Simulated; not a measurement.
Mn2Ge: single point with PBEsol

Crystal: Mn2Ge.

```
CELL_PARAMETERS angstrom
0.00000 2.73096 2.73096
2.73096 0.00000 2.73096
2.73096 2.73096 0.00000
ATOMIC_POSITIONS crystal
Ge 0.75000 0.75000 0.75000
Mn 0.25000 0.25000 0.25000
Mn 0.00000 0.00000 0.00000
```

The cell comes from a database or a generator and needn't be the stable form of this composition.


| Property | Result |
| --- | --- |
| Program | unnamed code |
| Task | single point |
| Functional | PBEsol |
| Potentials or basis | all-electron LAPW, scalar-relativistic |
| Cutoff | 316 eV (chosen from the basis error) |
| Basis error allowed | 0.002 eV/atom |
| k mesh | 8 × 8 × 8 |
| Occupations | fermi-dirac, width 0.05 eV |
| Spin | collinear spin, ferromagnetic start |
| Starting moments | [0.0, 4.0, 4.0] μB |

- Pressure: 0.0 GPa
- Band gap on the k mesh: none (metal or under the smearing width)
- Net moment: 0.00 μB per cell
- Absolute moment: 3.50 μB per cell
- Site moments: Ge -0.04; Mn +1.66, -1.59 μB

Levels at points of the mesh, in eV from the Fermi level:
Spin up:
```tsv
k point	band 22	band 23	band 24	band 25	band 26	band 27	band 28	band 29	band 30	band 31
(0.00, 0.00, 0.00)	-2.54	-2.54	-1.49	-1.49	-1.49	1.29	1.29	5.12	5.32	5.32
(0.00, 0.00, -0.50)	-2.05	-2.05	-1.83	0.09	0.09	0.71	0.71	0.95	4.17	4.17
(0.00, -0.50, -0.50)	-2.05	-2.05	-1.51	-1.18	-1.18	-0.17	0.33	1.05	1.05	1.73
```
Spin down:
| k point | band 23 | band 24 | band 25 | band 26 | band 27 | band 28 | band 29 | band 30 |
| --- | --- | --- | --- | --- | --- | --- | --- | --- |
| (0.00, 0.00, 0.00) | -2.49 | -0.59 | -0.59 | -0.59 | 1.24 | 1.24 | 4.77 | 4.77 |
| (0.00, 0.00, -0.50) | -2.04 | -1.86 | -0.25 | -0.25 | 1.01 | 1.01 | 1.23 | 4.59 |
| (0.00, -0.50, -0.50) | -2.28 | -1.35 | -0.99 | -0.99 | 0.15 | 1.00 | 1.24 | 1.24 |

Wall time 55 s on 4 threads of Arm Neoverse V1, with other jobs on the host, peak memory 0.67 GiB.

Caveat: the starting moments weren't kept.
